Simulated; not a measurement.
# InRh: energies, forces and stress near the listed structure, part 2 of 2

Aim: see how energy, forces, stress and gap of InRh answer to moves of single atoms, further strains and shifts, distortions that keep the symmetry. Nothing is relaxed unless a step says so.

DFT PBE, scalar-relativistic, plane waves, PAW. The steps go on from the part before.

### Step 5. A distortion that keeps the symmetry

The change: strain xx, yy, zz, yz, xz, xy = -3.7, -3.7, -3.7, +0.0, +0.0, +0.0 %.

The input, input.yaml:

```yaml
crystal:
  lattice:
    - [3.07915424, 0.0, 0.0]
    - [0.0, 3.07915424, 0.0]
    - [0.0, 0.0, 3.07915424]
  atoms:
    - { symbol: In, position: [0.5, 0.5, 0.5] }
    - { symbol: Rh, position: [0.0, 0.0, 0.0] }
basis:
  ecutwfc: 420
kpoints:
  mp_grid: { grid: [14, 14, 14] }
hamiltonian:
  xc: pbe
scf:
  occupations: { method: gaussian, width: 0.1 }
output:
  forces: true
  stress: true
  eigenvalues: true
  populations: true
```

Run with:

```bash
dft run input.yaml --threads 1 --pin off --max-ram 1331MiB --backend cpu --events-out ev --progress --plain --runs-dir out
```

The program printed:

```text
Warning: RAYON_NUM_THREADS=1 ignored (pool sized by the plan → 1); use --threads N
Engine: dft, x86_64-unknown-linux-gnu
Pseudopotentials: kind: paw
Pseudopotential: In, paw, valence charge 13, recommended cutoff 420 eV (normal), In.paw
Pseudopotential: Rh, paw, valence charge 17, recommended cutoff 420 eV (normal), Rh.paw
Functional definition: PBE
  parameter kappa = 0.804
  parameter beta = 0.06672455060314922
  exchange = pbe_x(kappa = kappa, mu = beta*pi^2/3)
  correlation = pbe_c(beta = beta)
Crystal: 2 atoms, lattice volume = 29.194 Å³
Basis set: ecut = 420 eV, 587 PW (Γ), exchange–correlation on 48×48×48 points (8 copies of the dense FFT grid, shifted against one another)
Bands: 19, of which v1, the nominal top of the filled ones, is band 15 counted from 1 (14 counted from 0)
Symmetry: 48 space group operations
Space group: Pm-3m (ITA 221), of the structure as read, at distance tolerance 3.1e-5 Å
k-points: 120 of 2744
Non-local potential: In, projectors of the file, l = 0: 2, l = 1: 2, l = 2: 2, l = 3: 2
Non-local potential: Rh, projectors of the file, l = 0: 3, l = 1: 2, l = 2: 2, l = 3: 1
PAW form: soft (Blöchl's): semilocal exchange-correlation on the pseudo side does not see the compensation charge
PAW one-centre angular grid: In, 590 points (default); XC on 64 Gauss nodes
PAW one-centre angular grid: Rh, 590 points (default); XC on 64 Gauss nodes
Initial density: superposition of atomic densities (neutral atoms: chi_scale 0, normalization atom), corrected by the library's trained network
Initial wavefunctions: pseudopotential atomic-orbital guess
Functional: x = pbe(κ = 0.804, μ = 0.2195149727645171), c = pbe(β = 0.06672455060314922)
SCF iter   1: F=—  HF=-12001.107076 eV  |F-HF|=—  |Δ(HF+E_count)|=         —  Δρ=2.58e-3  dr2=1.92e-3  ethr=1.77e-3  ⟨swp⟩=5.5  Hψ=9756  notcnv=0
preconditioner: auto → none  [metal: Δε(μ)=0.034 eV  Ē_g=14.648 eV  σ=0.100 eV  W_gap=0.19  n_scr=6 (ndim 8)  ℏωp=32.2 eV  f_vac=0.000  D(μ)=1.07/eV (n_scr^D=6)  sad-step TF]
SCF iter   2: F=—  HF=-12001.107539 eV  |F-HF|=—  |Δ(HF+E_count)|=   4.63e-4  Δρ=1.56e-3  dr2=8.65e-4  ethr=6.42e-6  ⟨swp⟩=2.0  Hψ=3976  notcnv=0
SCF iter   3: F=—  HF=-12001.107471 eV  |F-HF|=—  |Δ(HF+E_count)|=   6.76e-5  Δρ=2.92e-4  dr2=1.61e-5  ethr=2.88e-6  ⟨swp⟩=2.2  Hψ=2857  notcnv=0
SCF iter   4: F=—  HF=-12001.107462 eV  |F-HF|=—  |Δ(HF+E_count)|=   8.63e-6  Δρ=1.17e-4  dr2=2.41e-6  ethr=5.37e-8  ⟨swp⟩=2.0  Hψ=3589  notcnv=0
iter 5 did not close the SCF: its close was put off for the readings that it lacked (scf_convergence_deferred on its scf_iter line)
SCF iter   5: F=-12001.107461 eV  HF=-12001.107461 eV  |F-HF|=2.83e-8  |Δ(HF+E_count)|=   1.01e-6  Δρ=2.75e-5  dr2=7.11e-8  ethr=8.04e-9  ⟨swp⟩=2.0  Hψ=3006  notcnv=0
SCF iter   6: F=-12001.107461 eV  HF=-12001.107461 eV  |F-HF|=1.31e-9  |Δ(HF+E_count)|=   7.93e-9  Δρ=3.46e-6  dr2=2.09e-9  ethr=2.37e-10  ⟨swp⟩=2.5  Hψ=8561  notcnv=0
SCF 1 converged in 6 iterations: F = -12001.107461 eV  dr2 = 2.09e-9
SCF converged after 6 iterations
Free energy (F): -12001.107461 eV
Harris-Foulkes:  -12001.107461 eV  (|F-HF|=1.31e-9)
Internal energy: -12001.102006 eV  (E = F + TS)
E sigma→0 (E₀):  -12001.104734 eV
Entropy (-TS):   -0.005455 eV (-2.728 meV/atom)
Fermi energy:    20.992456 eV
--- Per-component energies (eV) ---
  E_band       = -1.887035
  E_kinetic    = 829.779824
  E_local      = -2411.380750  (includes V_loc(G=0)·N_el)
  E_nonlocal   = 725.899410
  E_hartree    = 908.825379
  E_xc         = -441.265286
  E_vxc        = -383.557153  (∫ρ·V_xc dr)
  E_paw        = -7745.646283  (= ΣΔE_a)
  E_vpaw       = -580.278307  (= ΣTr[D̂ρ^β])
  E_aug_tail   = 0.000907  (compensation charges beyond the density's cutoff)
  E_ewald      = -3867.315208
  E_smearing   = -0.005455  (= −TS)
  E_closure    = 0.000000  (closes the sum)
  Σ components = -12001.107461   (vs F -12001.107461, Δ=0.00e0)
--- Forces (eV/Å), atoms counted from 1 ---
  atom   1  In     0.00000000     0.00000000    -0.00000000
  atom   2  Rh    -0.00000000    -0.00000000    -0.00000000
  max |Σ_I F_I| component: 1.71e-29 eV/Å
--- Stress (GPa, compression-positive) ---
       33.135430       0.000000       0.000000
        0.000000      33.135430       0.000000
        0.000000       0.000000      33.135430
  P = ⅓ Tr σ = 33.1354 GPa (331.354 kbar)
--- Band table (eV; the first three rows and the last of 120) ---
  k-point 0: bands = ["-57.4926", "-25.4260", "-25.4260", "-25.4260", "5.5127", "5.5127", "6.2081", "6.2081", "6.2081", "9.5227", "16.9840", "16.9840", "19.5301", "19.5301", "19.5301", "25.8130", "25.8130", "25.8130", "33.6294"]
  k-point 1: bands = ["-57.4922", "-25.4314", "-25.4257", "-25.4257", "5.5190", "5.5416", "6.2005", "6.2005", "6.2113", "9.6196", "16.9784", "17.0020", "19.4113", "19.4113", "19.5209", "25.2874", "26.0499", "26.0499", "33.4837"]
  k-point 2: bands = ["-57.4912", "-25.4465", "-25.4247", "-25.4247", "5.5366", "5.6224", "6.1792", "6.1792", "6.2204", "9.9093", "16.9625", "17.0294", "19.1097", "19.1097", "19.4953", "24.1080", "26.7056", "26.7056", "33.1094"]
  k-point 119: bands = ["-57.4729", "-25.5121", "-25.5121", "-25.5121", "5.7901", "5.7901", "5.7901", "6.5714", "6.5714", "15.3704", "15.3704", "15.3704", "20.4195", "20.4195", "21.7796", "25.5440", "25.5440", "25.5440", "27.2606"]
--- Löwdin populations: 2 sites ---
  site symbol       q [e]
     0     In     12.9924
     1     Rh     16.9241
  spilling = 0.002783 (of n_electrons = 30.000000)
```

Run time: 1.8 s. Hardware: 1 thread of an x86-64 CPU, shared host; peak memory 0.4 GiB.

Per atom:

```
atom  Löwdin electrons
 In1             12.99
 Rh2             16.92
```

### Step 6. Changing settings: basis.precision f64, hubbard.sites [{species: Rh, l: d, u_eff: 3.0}], hubbard.double_counting amf, chi_scale 0.1, eigensolver.kind davidson

Edit input.yaml of step 5 so:

```diff
@@ -10,2 +10,3 @@
   ecutwfc: 420
+  precision: f64
 kpoints:
@@ -14,8 +15,10 @@
   xc: pbe
+  hubbard: { sites: [{ species: Rh, l: d, u_eff: 3.0 }], double_counting: amf }
 scf:
   occupations: { method: gaussian, width: 0.1 }
+  initial_density: { chi_scale: 0.1 }
+  eigensolver: { kind: davidson }
 output:
   forces: true
+  eigenvalues: true
   stress: true
-  eigenvalues: true
-  populations: true
```

Run with:

```bash
dft run input.yaml --threads 1 --pin off --max-ram 1331MiB --backend cpu --events-out ev --progress --plain --runs-dir out
```

The program printed:

```text
Warning: RAYON_NUM_THREADS=1 ignored (pool sized by the plan → 1); use --threads N
In: projections on atomic orbitals take those of the free atom [Kr] 4d10 5s2 5p1, of charge +0.00 (hamiltonian.pseudopotentials.projection_atoms); the dataset's partial waves leave at most 3.8e-6 of an orbital's norm unspanned inside its sphere
Rh: projections on atomic orbitals take those of the free atom [Ar 3d10] 4s2 4p6 4d8 5s1, of charge +0.00 (hamiltonian.pseudopotentials.projection_atoms); the dataset's partial waves leave at most 8.9e-6 of an orbital's norm unspanned inside its sphere
[... 9 set-up lines as earlier in the session ...]
davidson cushion auto → off  (block headroom 4 ≥ Hubbard manifold empty extent 1; pin scf.eigensolver.cushion to override)
Crystal: 2 atoms, lattice volume = 29.194 Å³
Basis set: ecut = 420 eV, 587 PW (Γ), exchange–correlation on 48×48×48 points (8 copies of the dense FFT grid, shifted against one another)
Bands: 19, of which v1, the nominal top of the filled ones, is band 15 counted from 1 (14 counted from 0)
[... 2 set-up lines as earlier in the session ...]
k-points: 120 of 2744
[... 5 set-up lines as earlier in the session ...]
Initial density: superposition of atomic densities (chi_scale 0.1, normalization cell, long waves kept (reshape's long-wave potential 0.00 eV rms))
[... 2 set-up lines as earlier in the session ...]
iter 1 solved again at ethr=1.12e-2 eV; its pass at ethr=1.00e-1 eV (dr2=3.37e0 eV) is discarded
SCF iter   1: F=—  HF=-12001.786697 eV  |F-HF|=—  |Δ(HF+E_count)|=         —  Δρ=1.04e-1  dr2=3.35e0  ethr=1.12e-2  ⟨swp⟩=2.2  Hψ=10796  notcnv=0
preconditioner: auto → none  [metal: Δε(μ)=0.012 eV  Ē_g=14.687 eV  σ=0.100 eV  W_gap=0.07  n_scr=6 (ndim 8)  ℏωp=32.2 eV  f_vac=0.000  D(μ)=0.83/eV (n_scr^D=6)  sad-step TF]
iter 2 solved again at ethr=2.87e-4 eV; its pass at ethr=1.12e-2 eV (dr2=8.61e-2 eV) is discarded
SCF iter   2: F=—  HF=-12001.103642 eV  |F-HF|=—  |Δ(HF+E_count)|=   6.83e-1  Δρ=2.35e-2  dr2=8.46e-2  ethr=2.87e-4  ⟨swp⟩=3.9  Hψ=10365  notcnv=0  defer=37
SCF iter   3: F=—  HF=-12001.111071 eV  |F-HF|=—  |Δ(HF+E_count)|=   7.43e-3  Δρ=1.14e-2  dr2=1.27e-2  ethr=2.82e-4  ⟨swp⟩=3.1  Hψ=5047  notcnv=0  defer=12
SCF iter   4: F=—  HF=-12001.120598 eV  |F-HF|=—  |Δ(HF+E_count)|=   9.53e-3  Δρ=3.44e-3  dr2=4.55e-3  ethr=4.24e-5  ⟨swp⟩=3.1  Hψ=5080  notcnv=0  defer=12
SCF iter   5: F=—  HF=-12001.119135 eV  |F-HF|=—  |Δ(HF+E_count)|=   1.46e-3  Δρ=3.86e-4  dr2=3.20e-5  ethr=1.52e-5  ⟨swp⟩=3.6  Hψ=5003  notcnv=0  defer=7
SCF iter   6: F=—  HF=-12001.119141 eV  |F-HF|=—  |Δ(HF+E_count)|=   6.88e-6  Δρ=1.25e-4  dr2=4.15e-6  ethr=1.07e-7  ⟨swp⟩=4.3  Hψ=6040  notcnv=0  defer=6
SCF iter   7: F=—  HF=-12001.119141 eV  |F-HF|=—  |Δ(HF+E_count)|=   6.94e-7  Δρ=4.18e-5  dr2=1.82e-7  ethr=1.38e-8  ⟨swp⟩=3.1  Hψ=4665  notcnv=0  defer=4
SCF iter   8: F=-12001.119141 eV  HF=-12001.119141 eV  |F-HF|=3.28e-8  |Δ(HF+E_count)|=   1.32e-8  Δρ=1.03e-5  dr2=3.95e-8  ethr=6.05e-10  ⟨swp⟩=3.8  Hψ=5610  notcnv=0  defer=1
the search or the solves at the SCF's close seem to have found levels that the self-consistency loop had missed (the run counts 1). By its estimate they hold under 1e-12 electrons; where the run keeps them, the occupations were computed again with them
SCF 1 converged in 8 iterations: F = -12001.119141 eV  dr2 = 3.95e-8
  Residual-converged pass: ⟨swp⟩=3.0  Hψ=5357  notcnv=0  max |occ|·‖R‖ = 6.6e-6 eV (tolerance 6.7e-6 eV)  dr2=3.85e-8  dr2_onsite=4.07e-9  max |Δocc| = 7.8e-10
SCF converged after 8 iterations
Free energy (F): -12001.119141 eV
Harris-Foulkes:  -12001.119141 eV  (|F-HF|=3.28e-8)
Internal energy: -12001.114391 eV  (E = F + TS)
E sigma→0 (E₀):  -12001.116766 eV
Entropy (-TS):   -0.004749 eV (-2.375 meV/atom)
Fermi energy:    21.050135 eV
--- Per-component energies (eV) ---
  E_band       = -2.068239
  E_kinetic    = 829.702741
  E_local      = -2411.105048  (includes V_loc(G=0)·N_el)
  E_nonlocal   = 725.864665
  E_hartree    = 908.647780
  E_xc         = -441.244957
  E_vxc        = -383.531891  (∫ρ·V_xc dr)
  E_hubbard    = -0.014100  (on-site DFT+U / exact-exchange correction)
  E_vhub       = -0.028193  (the Hubbard potential's part of the band-sum identity)
  E_paw        = -7745.651172  (= ΣΔE_a)
  E_vpaw       = -580.276792  (= ΣTr[D̂ρ^β])
  E_aug_tail   = 0.000907  (compensation charges beyond the density's cutoff)
  E_ewald      = -3867.315208
  E_smearing   = -0.004749  (= −TS)
  E_closure    = -0.000000  (closes the sum)
  Σ components = -12001.119141   (vs F -12001.119141, Δ=0.00e0)
DFT+U double counting: amf (around mean field; hamiltonian.hubbard.double_counting)
--- Forces (eV/Å), atoms counted from 1 ---
  atom   1  In     0.00000000    -0.00000000    -0.00000000
  atom   2  Rh    -0.00000000     0.00000000     0.00000000
  max |Σ_I F_I| component: 3.09e-29 eV/Å
--- Stress (GPa, compression-positive) ---
       33.198808       0.000000      -0.000000
        0.000000      33.198808       0.000000
        0.000000       0.000000      33.198808
  P = ⅓ Tr σ = 33.1988 GPa (331.988 kbar)
--- Band table (eV; the first three rows and the last of 120) ---
  k-point 0: bands = ["-57.5100", "-25.4424", "-25.4424", "-25.4424", "5.5217", "5.5217", "6.2140", "6.2140", "6.2140", "9.5234", "17.0814", "17.0814", "19.4454", "19.4454", "19.4454", "25.8141", "25.8141", "25.8141", "33.6275"]
  k-point 1: bands = ["-57.5097", "-25.4478", "-25.4421", "-25.4421", "5.5278", "5.5505", "6.2064", "6.2064", "6.2173", "9.6203", "17.0758", "17.0983", "19.3276", "19.3276", "19.4362", "25.2893", "26.0500", "26.0500", "33.4822"]
  k-point 2: bands = ["-57.5087", "-25.4628", "-25.4411", "-25.4411", "5.5451", "5.6309", "6.1852", "6.1852", "6.2265", "9.9100", "17.0602", "17.1219", "19.0280", "19.0280", "19.4105", "24.1132", "26.7038", "26.7038", "33.1089"]
  k-point 119: bands = ["-57.4904", "-25.5284", "-25.5284", "-25.5284", "5.7965", "5.7965", "5.7965", "6.5782", "6.5782", "15.3103", "15.3103", "15.3103", "20.5163", "20.5163", "21.7840", "25.5411", "25.5411", "25.5411", "27.2369"]
Occupation matrices written to <dir>
```

Run time: 4.1 s. Hardware: 1 thread of an x86-64 CPU, shared host; peak memory 0.42 GiB.

```
    run     ending                                        energy change  pressure (GPa)  gap (eV)  force (eV/Å)  cycles   time
 step 5  converged                                                    0            33.1      0.00          0.00       6  1.8 s
variant  converged  -5.8 meV/atom (U changed: no physical gain or loss)            33.2      0.00          0.00       8  4.1 s
```

Changing the arithmetic precision, Hubbard U, start and solver moves the energy by -5.8 meV/atom. The U term adds an energy of its own, so the shift says nothing about which run is better. Cost: 8 SCF cycles against 6, 4.1 s against 1.8 s.

### Step 7. A change within a subgroup

The change: strain xx, yy, zz, yz, xz, xy = +1.1, +7.1, +1.1, +0.3, -0.3, -0.3 %; atoms moved by 0.25 Å root mean square, at most 0.25 Å.

The input, input.yaml:

```yaml
crystal:
  lattice:
    - [3.23144364, -0.00933232, -0.00933232]
    - [-0.00933232, 3.42320364, 0.00933232]
    - [-0.00933232, 0.00933232, 3.23144364]
  atoms:
    - { symbol: In, position: [0.541569892, 0.4483987285, 0.458430108] }
    - { symbol: Rh, position: [-0.041569892, 0.0516012715, 0.041569892] }
basis:
  ecutwfc: 420
kpoints:
  mp_grid: { grid: [12, 10, 12] }
hamiltonian:
  xc: pbe
scf:
  occupations: { method: gaussian, width: 0.1 }
output:
  forces: true
  stress: true
  eigenvalues: true
```

Run with:

```bash
dft run input.yaml --threads 1 --pin off --max-ram 1331MiB --backend cpu --events-out ev --progress --plain --runs-dir out
```

The program printed:

```text
Warning: RAYON_NUM_THREADS=1 ignored (pool sized by the plan → 1); use --threads N
[... 9 set-up lines as earlier in the session ...]
Crystal: 2 atoms, lattice volume = 35.745 Å³
Basis set: ecut = 420 eV, 707 PW (Γ), exchange–correlation on 48×48×48 points (8 copies of the dense FFT grid, shifted against one another)
Bands: 19, of which v1, the nominal top of the filled ones, is band 15 counted from 1 (14 counted from 0)
Symmetry: 2 space group operations
Space group: Cm (ITA 8), of the structure as read, at distance tolerance 3.3e-5 Å
k-points: 398 of 1440 (time reversal used)
[... 8 set-up lines as earlier in the session ...]
SCF iter   1: F=—  HF=-12000.714325 eV  |F-HF|=—  |Δ(HF+E_count)|=         —  Δρ=3.48e-3  dr2=1.42e-3  ethr=1.77e-3  ⟨swp⟩=5.9  Hψ=33184  notcnv=0
preconditioner: auto → none  [metal: Δε(μ)=0.005 eV  Ē_g=13.137 eV  σ=0.100 eV  W_gap=0.03  n_scr=6 (ndim 8)  ℏωp=29.1 eV  f_vac=0.000  D(μ)=0.71/eV (n_scr^D=2)  sad-step TF]
SCF iter   2: F=—  HF=-12000.715164 eV  |F-HF|=—  |Δ(HF+E_count)|=   8.39e-4  Δρ=1.86e-3  dr2=4.17e-4  ethr=4.73e-6  ⟨swp⟩=2.8  Hψ=18809  notcnv=0
SCF iter   3: F=—  HF=-12000.715261 eV  |F-HF|=—  |Δ(HF+E_count)|=   9.68e-5  Δρ=4.78e-4  dr2=1.03e-4  ethr=1.39e-6  ⟨swp⟩=2.2  Hψ=12048  notcnv=0
SCF iter   4: F=—  HF=-12000.715228 eV  |F-HF|=—  |Δ(HF+E_count)|=   3.30e-5  Δρ=1.21e-4  dr2=3.86e-6  ethr=3.45e-7  ⟨swp⟩=2.6  Hψ=12295  notcnv=0
SCF iter   5: F=—  HF=-12000.715226 eV  |F-HF|=—  |Δ(HF+E_count)|=   2.08e-6  Δρ=5.33e-5  dr2=5.93e-7  ethr=1.29e-8  ⟨swp⟩=2.0  Hψ=12997  notcnv=0
SCF iter   6: F=—  HF=-12000.715226 eV  |F-HF|=—  |Δ(HF+E_count)|=   1.08e-7  Δρ=2.13e-5  dr2=1.98e-7  ethr=3.33e-10  ⟨swp⟩=5.1  Hψ=33032  notcnv=0
SCF iter   7: F=-12000.715226 eV  HF=-12000.715226 eV  |F-HF|=8.48e-9  |Δ(HF+E_count)|=   6.30e-8  Δρ=5.69e-6  dr2=1.19e-8  ethr=3.33e-10  ⟨swp⟩=4.0  Hψ=23574  notcnv=0
SCF 1 converged in 7 iterations: F = -12000.715226 eV  dr2 = 1.19e-8
SCF converged after 7 iterations
Free energy (F): -12000.715226 eV
Harris-Foulkes:  -12000.715226 eV  (|F-HF|=8.48e-9)
Internal energy: -12000.711656 eV  (E = F + TS)
E sigma→0 (E₀):  -12000.713441 eV
Entropy (-TS):   -0.003569 eV (-1.785 meV/atom)
Fermi energy:    16.112800 eV
--- Per-component energies (eV) ---
  E_band       = -127.554270
  E_kinetic    = 822.674281
  E_local      = -2892.524322  (includes V_loc(G=0)·N_el)
  E_nonlocal   = 726.265260
  E_hartree    = 1087.265229
  E_xc         = -438.099297
  E_vxc        = -379.135308  (∫ρ·V_xc dr)
  E_paw        = -7745.005117  (= ΣΔE_a)
  E_vpaw       = -579.365433  (= ΣTr[D̂ρ^β])
  E_aug_tail   = 0.000908  (compensation charges beyond the density's cutoff)
  E_ewald      = -3561.288599
  E_smearing   = -0.003569  (= −TS)
  E_closure    = 0.000000  (closes the sum)
  Σ components = -12000.715226   (vs F -12000.715226, Δ=0.00e0)
--- Forces (eV/Å), atoms counted from 1 ---
  atom   1  In    -2.17870967     2.72747336     2.17870967
  atom   2  Rh     2.17876263    -2.72750184    -2.17876263
  max |Σ_I F_I| component: 5.30e-5 eV/Å
--- Stress (GPa, compression-positive) ---
        8.906199     -11.440261      -8.749375
      -11.440260       7.743638      11.440260
       -8.749375      11.440261       8.906199
  P = ⅓ Tr σ = 8.5187 GPa (85.187 kbar)
--- Band table (eV; the first three rows and the last of 398) ---
  k-point 0: bands = ["-61.7827", "-29.8016", "-29.7007", "-29.6717", "1.3470", "1.4369", "1.6609", "1.8280", "1.8631", "6.5208", "12.9480", "12.9585", "14.8696", "14.9132", "15.0617", "20.4058", "21.7029", "21.7171", "24.8049"]
  k-point 1: bands = ["-61.7825", "-29.8028", "-29.7025", "-29.6720", "1.3659", "1.4472", "1.6564", "1.8231", "1.8551", "6.6340", "12.9681", "12.9850", "14.7746", "14.9050", "14.9942", "20.4979", "20.9362", "21.9377", "24.9586"]
  k-point 2: bands = ["-61.7819", "-29.8066", "-29.7075", "-29.6723", "1.3986", "1.4942", "1.6438", "1.8048", "1.8391", "6.9718", "13.0034", "13.0410", "14.5351", "14.7645", "14.9526", "19.1870", "21.2313", "22.5050", "25.0494"]
  k-point 397: bands = ["-61.7753", "-29.8442", "-29.7504", "-29.6986", "1.4644", "1.5771", "1.5930", "1.9890", "2.0434", "11.5847", "11.9856", "12.0002", "15.5566", "15.7634", "16.4595", "19.1431", "19.6777", "20.0446", "22.1064"]
```

Wall time 9.2 s (1 thread of an x86-64 CPU, shared host); peak memory 0.6 GiB.

### Step 8. Summary of results

This closing draws on all 2 parts.

```
step                                  case  energy (meV/atom)  pressure (GPa)  largest force (eV/Å)  gap on the mesh (eV)
   2               a single atom displaced               +0.0             9.9                  1.62                  0.00
   4               a single atom displaced              -73.8             6.9                  0.59                  0.00
   5  a distortion that keeps the symmetry            +109.6*            33.1                  0.00                  0.00
   7            a change within a subgroup            +305.2*             8.5                  4.12                  0.00
```

Energies are counted from step 2, with the smearing taken to zero; a star marks another k mesh, which can shift energies by itself, so starred rows don't rank against the others. A gap of 0.00 means none on the mesh at this level.

In words: Among the distorted cells of the listed formula and level the largest force, 4.12 eV/Å, comes in step 7, shared by 2 atoms. The distorted cells of the listed formula and level show no gap on the mesh.
